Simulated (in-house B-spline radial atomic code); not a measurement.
# Mo⁷⁺: ionisation energy by several methods

Wanted: one ionisation energy, Mo⁷⁺ to configuration [Ar] 3d10 4s2 4p4, up the ladder of functionals.

Method: scalar-relativistic (X2C), several functionals, spin-polarised, exact exchange averaged over the configuration; spherical all-electron atom at the radial basis limit. Code: in-house B-spline radial atomic code version 1.

### Step 1. Starting point

| Item | Value |
| --- | --- |
| element | molybdenum (Z = 42) |
| charge | +7 |
| electrons | 35 |
| configuration | [Ar] 3d10 4s2 4p5 |
| nucleus | Fermi, rms radius 4.409 fm |

Outer shells as boxes (Hund's rule):

[Ar] 3d10 4s2 4p5
```
[Ar] core
3d [↑↓][↑↓][↑↓][↑↓][↑↓]
4s [↑↓]
4p [↑↓][↑↓][↑ ]
```

Where spins are not typed, each open shell is filled with up spins first.

### Step 2. r2SCAN0, a global hybrid

The run's settings:

```ini
Z = 42
electrons = 35.0
configuration = [Ar] 3d10 4s2 4p5
hamiltonian = x2c
method = r2scan0
spin_polarised = True
nucleus = fermi
rms_radius = 4.4091
mass_number = 98
atomic_mass = 97.905403609
speed_of_light = 137.035999084
exact_exchange = averaged over the configuration
```

Launch:

```
$ python run_scf.py task.json out
```

One command runs all members of the session, one after another, from task.json.

### Step 3. ωB97X, a range-separated hybrid

The settings differ from step 2 so:

```diff
@@ -4,3 +4,3 @@
 hamiltonian = x2c
-method = r2scan0
+method = wb97x
 spin_polarised = True
```

### Step 4. CAM-B3LYP, a range-separated hybrid

The settings differ from step 3 so:

```diff
@@ -4,3 +4,3 @@
 hamiltonian = x2c
-method = wb97x
+method = camb3lyp
 spin_polarised = True
```

### Step 5. PBE0, a global hybrid

The settings differ from step 4 so:

```diff
@@ -4,3 +4,3 @@
 hamiltonian = x2c
-method = camb3lyp
+method = pbe0
 spin_polarised = True
```

### Step 6. TPSSh, a global hybrid

The settings differ from step 5 so:

```diff
@@ -4,3 +4,3 @@
 hamiltonian = x2c
-method = pbe0
+method = tpssh
 spin_polarised = True
```

The tabulated ionisation energy is 143.6 ± 1 eV (measured; NIST Atomic Spectra Database). What does each method give, and which comes nearest?

As calculated:

| method | rung | total energy (hartree) | ΔSCF (eV) | −ε highest (eV) | ΔSCF less tabulated (eV) |
| --- | --- | --- | --- | --- | --- |
| r2SCAN0 | global hybrid | -4035.8612 | 144.88 | 138.26 (4p down) | +1.28 |
| PBE0 | global hybrid | -4035.5664 | 144.67 | 137.90 (4p down) | +1.07 |
| TPSSh | global hybrid | -4035.7401 | 144.76 | 136.56 (4p down) | +1.16 |
| ωB97X | range-separated hybrid | -4036.0487 | 144.47 | 140.34 (4p down) | +0.87 |
| CAM-B3LYP | range-separated hybrid | -4036.1178 | 144.70 | 139.39 (4p down) | +1.10 |

What this shows: Tables give 143.6 ± 1 eV (measured; NIST Atomic Spectra Database) for the ionisation energy. ωB97X misses by +0.87 eV, the least, and r2SCAN0 by +1.28 eV (0.89 %), the most. The table's own uncertainty exceeds the spread between the methods, so their order is not settled. All methods miss on the same side by much the same amount, which points to something that they share. Relativistic terms that these runs lack can be as large as the gaps between close methods, so the nearest may be so by luck. Spin-orbit coupling is left out. Open shells are averaged (over orientations, and over spins where the run is restricted), while tables refer to the lowest levels.

**Sources of the measured values.**

From NIST Atomic Spectra Database: ionisation energy of Mo⁷⁺ 143.6 ± 1 eV.

Time and hardware: 5 timed runs behind this needed 0.87 to 14 s of wall time each (median 0.97 s), on one thread (processor not recorded).
